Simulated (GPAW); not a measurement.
# InPt (R-3m) in GPAW: relaxation of cell and atoms with PBE

Aim: the relaxation of cell and atoms of InPt with PBE.

Everything below comes from runs of GPAW 26.7.0. Logs are shortened: lines on timing, memory, paths and dates and some standing lists are left out, and cuts for length are marked. The log counts tension as positive stress, the text compression.

## Step 1: The crystal as given

The structure is trigonal, space group R-3m (No. 166). The conventional cell has a = 3.165 Å, b = 3.165 Å, c = 12.986 Å, α = 90.00°, β = 90.00°, γ = 120.00°. Around Pt (site symmetry -3m) lie 6 In at 2.83 Å and 6 Pt at 3.16 Å. In (site symmetry -3m) is surrounded by 6 Pt at 2.83 Å and 6 In at 3.16 Å.

The cell comes from a database or a generator and needn't be the stable form of this composition.

## Step 2: Relaxation of cell and atoms, PBE

The input, run.py:

```python
from ase.filters import FrechetCellFilter
from ase.io import read, write
from ase.optimize import BFGS
from gpaw import GPAW, PW

atoms = read('POSCAR')

calc = GPAW(mode=PW(600),
            xc='PBE',
            kpts={'size': (7, 7, 7), 'gamma': True},
            occupations={'name': 'fermi-dirac', 'width': 0.05},
            nbands=26,
            convergence={'density': 1e-05, 'forces': 0.0001},
            maxiter=150,
            txt='gpaw.txt')
atoms.calc = calc
opt = BFGS(FrechetCellFilter(atoms), trajectory='relax.traj', logfile='-')
done = opt.run(fmax=0.02, steps=60)
calc.write('gs.gpw')
write('result.traj', atoms)
print('Converged:', done)
print('Cell:', atoms.cell.cellpar().round(4))
print('Volume:', round(atoms.get_volume(), 4))
print(atoms.get_scaled_positions().round(5))
```

The input, POSCAR:

```
InPt
1.0
    1.5824430615      0.9136239275      4.3286344515
   -1.5824430615      0.9136239275      4.3286344515
    0.0000000000     -1.8272478551      4.3286344515
Pt In
1 1
Direct
    0.0000000000      0.0000000000      0.0000000000
    0.5000000000      0.5000000000      0.5000000000
```

Potentials or basis: GPAW PAW data sets (gpaw-data 1.2.1), pw.

Started as:

```sh
$ OMP_NUM_THREADS=1 python run.py
```

gpaw.txt:

```text
__  _  _
 | _ |_)|_||  |
 |__||  | ||/\| - 26.7.0

Input parameters:
  mode=PW(ecut=600.0),
  convergence={'density': 1e-05, 'forces': 0.0001},
  kpts=MonkhorstPack(size=(7, 7, 7), gamma=True),
  maxiter=150,
  nbands=26,
  occupations=Occupations(name='fermi-dirac', width=0.05),
  xc=XC(name='PBE')

Diagonalizing LCAO Hamiltonian
Converting LCAO to pw mode

       In

       Pt

Atoms  # Å, Bohr magnetons
|   | symbol |        x |         y |        z |    initial magnetic moments |
|---|--------|----------|-----------|----------|-----------------------------|
| 0 |     Pt | 0.000000 |  0.000000 | 0.000000 | ( 0.0000,  0.0000,  0.0000) |
| 1 |     In | 0.000000 | -0.000000 | 6.492952 | ( 0.0000,  0.0000,  0.0000) |

Unit cell  # Å
| periodic |         x |         y |        z |  lengths |    angles |
|----------|-----------|-----------|----------|----------|-----------|
|      yes |  1.582443 |  0.913624 | 4.328634 | 4.698501 | 39.363752 |
|      yes | -1.582443 |  0.913624 | 4.328634 | 4.698501 | 39.363752 |
|      yes |  0.000000 | -1.827248 | 4.328634 | 4.698501 | 39.363752 |
[... 152 lines left out ...]
SCF iterations
|iter     | |      energy | eigst |  dens |force |
|---------|-|-------------|-------|-------|------|
|iter:   1| |  -10.072052 | +0.05 |       |      |
|iter:   2| |   -9.995039 | -2.42 | -1.32 |      |
|iter:   3| |   -9.761578 | -2.26 | -1.37 |      |
|iter:   4| |   -9.752950 | -2.95 | -1.83 |      |
|iter:   5| |   -9.754461c| -3.47 | -2.26 |      |
|iter:   6| |   -9.754008c| -4.83 | -2.83 |      |
|iter:   7| |   -9.754048c| -5.78 | -3.42 |      |
|iter:   8| |   -9.754050c| -6.54 | -3.95 |      |
|iter:   9| |   -9.754050c| -8.21c| -4.68 |      |
|iter:  10| |   -9.754049c| -8.11c| -5.17c|      |
|iter:  11| |   -9.754049c| -8.88c| -5.86c|-23.98c|

Converged in 11 steps
Energy contributions relative to reference atoms: (reference = -660350.782428)
[... 40 lines left out ...]
No gap
No difference between direct/indirect transitions

Stress tensor  # eV/Ang^3
|        x |         y |        z |
|----------|-----------|----------|
| 0.003330 | -0.000000 | 0.000000 |
| 0.000000 |  0.003330 | 0.000000 |
| 0.000000 |  0.000000 | 0.006980 |

Forces  # eV/Ang
|       x |       y |       z |
|---------|---------|---------|
| 0.00000 | 0.00000 | 0.00000 |  # Pt   0
| 0.00000 | 0.00000 | 0.00000 |  # In   1

Interpolating wave functions to new cell

       In

       Pt

Atoms  # Å, Bohr magnetons
|   | symbol |         x |         y |        z |    initial magnetic moments |
|---|--------|-----------|-----------|----------|-----------------------------|
| 0 |     Pt | -0.000000 | -0.000000 | 0.000000 | ( 0.0000,  0.0000,  0.0000) |
| 1 |     In | -0.000000 | -0.000000 | 6.486877 | ( 0.0000,  0.0000,  0.0000) |

Unit cell  # Å
| periodic |         x |         y |        z |  lengths |    angles |
|----------|-----------|-----------|----------|----------|-----------|
|      yes |  1.581736 |  0.913216 | 4.324585 | 4.694453 | 39.380781 |
|      yes | -1.581736 |  0.913216 | 4.324585 | 4.694453 | 39.380781 |
|      yes | -0.000000 | -1.826432 | 4.324585 | 4.694453 | 39.380781 |
[... 206 lines left out ...]
No gap
No difference between direct/indirect transitions

Stress tensor  # eV/Ang^3
|         x |         y |         z |
|-----------|-----------|-----------|
|  0.002070 | -0.000000 | -0.000000 |
| -0.000000 |  0.002070 |  0.000000 |
| -0.000000 |  0.000000 |  0.004874 |

Forces  # eV/Ang
|       x |        y |       z |
|---------|----------|---------|
| 0.00000 | -0.00000 | 0.00000 |  # Pt   0
| 0.00000 |  0.00000 | 0.00000 |  # In   1

Interpolating wave functions to new cell

       In

       Pt

Atoms  # Å, Bohr magnetons
|   | symbol |         x |         y |         z |    initial magnetic moments |
|---|--------|-----------|-----------|-----------|-----------------------------|
| 0 |     Pt | -0.000000 | -0.000000 | -0.000000 | ( 0.0000,  0.0000,  0.0000) |
| 1 |     In | -0.000000 | -0.000000 |  6.473872 | ( 0.0000,  0.0000,  0.0000) |

Unit cell  # Å
| periodic |         x |         y |        z |  lengths |    angles |
|----------|-----------|-----------|----------|----------|-----------|
|      yes |  1.580388 |  0.912437 | 4.315914 | 4.685860 | 39.420950 |
|      yes | -1.580388 |  0.912437 | 4.315914 | 4.685860 | 39.420950 |
|      yes | -0.000000 | -1.824875 | 4.315914 | 4.685860 | 39.420950 |
[... 152 lines left out ...]
SCF iterations
|iter     | |      energy | eigst |  dens |force |
|---------|-|-------------|-------|-------|------|
|iter:   1| |   -9.755709 | -2.85 |       |      |
|iter:   2| |   -9.755356 | -5.31 | -2.57 |      |
|iter:   3| |   -9.754559c| -4.89 | -2.64 |      |
|iter:   4| |   -9.754549c| -5.89 | -3.27 |      |
|iter:   5| |   -9.754570c| -6.16 | -3.57 |      |
|iter:   6| |   -9.754573c| -6.36 | -3.91 |      |
|iter:   7| |   -9.754573c| -7.63c| -4.85 |      |
|iter:   8| |   -9.754572c| -8.22c| -5.23c|      |
|iter:   9| |   -9.754572c| -8.95c| -6.09c|-24.95c|

Converged in 9 steps
Energy contributions relative to reference atoms: (reference = -660350.782428)
[... 40 lines left out ...]
No gap
No difference between direct/indirect transitions

Stress tensor  # eV/Ang^3
|         x |         y |         z |
|-----------|-----------|-----------|
| -0.000542 | -0.000000 |  0.000000 |
| -0.000000 | -0.000542 | -0.000000 |
|  0.000000 | -0.000000 |  0.000427 |

Forces  # eV/Ang
|        x |        y |        z |
|----------|----------|----------|
|  0.00000 | -0.00000 | -0.00000 |  # Pt   0
| -0.00000 |  0.00000 |  0.00000 |  # In   1

# Writing to gs.gpw (mode='')
```

It took 3.4 min on 1 thread of Arm Neoverse N1, shared host; peak memory 0.25 GiB.

Results:

* Free energy: -9.7580 eV
* Relaxed volume: 18.67 Å³/atom
* Relaxed cell: a = 4.686 Å, b = 4.686 Å, c = 4.686 Å, α = 39.42°, β = 39.42°, γ = 39.42°
* Space group after relaxing (to 0.05 Å): R-3m (No. 166)
* Energy gained by relaxing: 0.3 meV/atom
* Ionic steps: 3
* Pressure after relaxing: 0.0 GPa
* Band gap on the k mesh: none (metal or under the smearing width)

Step by step:
| step | energy change (eV) | largest force (eV/Å) | pressure (GPa) | volume (Å³) |
| --- | --- | --- | --- | --- |
| 1 | 0.0000 | 0.0000 | -0.73 | 37.55 |
| 2 | -0.0003 | 0.0000 | -0.48 | 37.48 |
| 3 | -0.0005 | 0.0000 | 0.04 | 37.34 |

Final structure:
```cif
data_structure
_symmetry_space_group_name_H-M 'P 1'
_symmetry_Int_Tables_number 1
_cell_length_a 4.6859
_cell_length_b 4.6859
_cell_length_c 4.6859
_cell_angle_alpha 39.421
_cell_angle_beta 39.421
_cell_angle_gamma 39.421
_cell_volume 37.34
loop_
_atom_site_label
_atom_site_type_symbol
_atom_site_fract_x
_atom_site_fract_y
_atom_site_fract_z
_atom_site_occupancy
Pt1 Pt 0.00000 0.00000 0.00000 1
In1 In 0.50000 0.50000 0.50000 1
```

Levels at points of the mesh, in eV from the Fermi level:
| k point | band 13 | band 14 | band 15 | band 16 | band 17 | band 18 |
| --- | --- | --- | --- | --- | --- | --- |
| (0.00, 0.00, 0.00) | -2.00 | -2.00 | -1.26 | 3.11 | 10.42 | 10.42 |

Caveat: the real-space grid changes only in steps as the cell moves; the program warned that so skewed a cell can give wrong results.
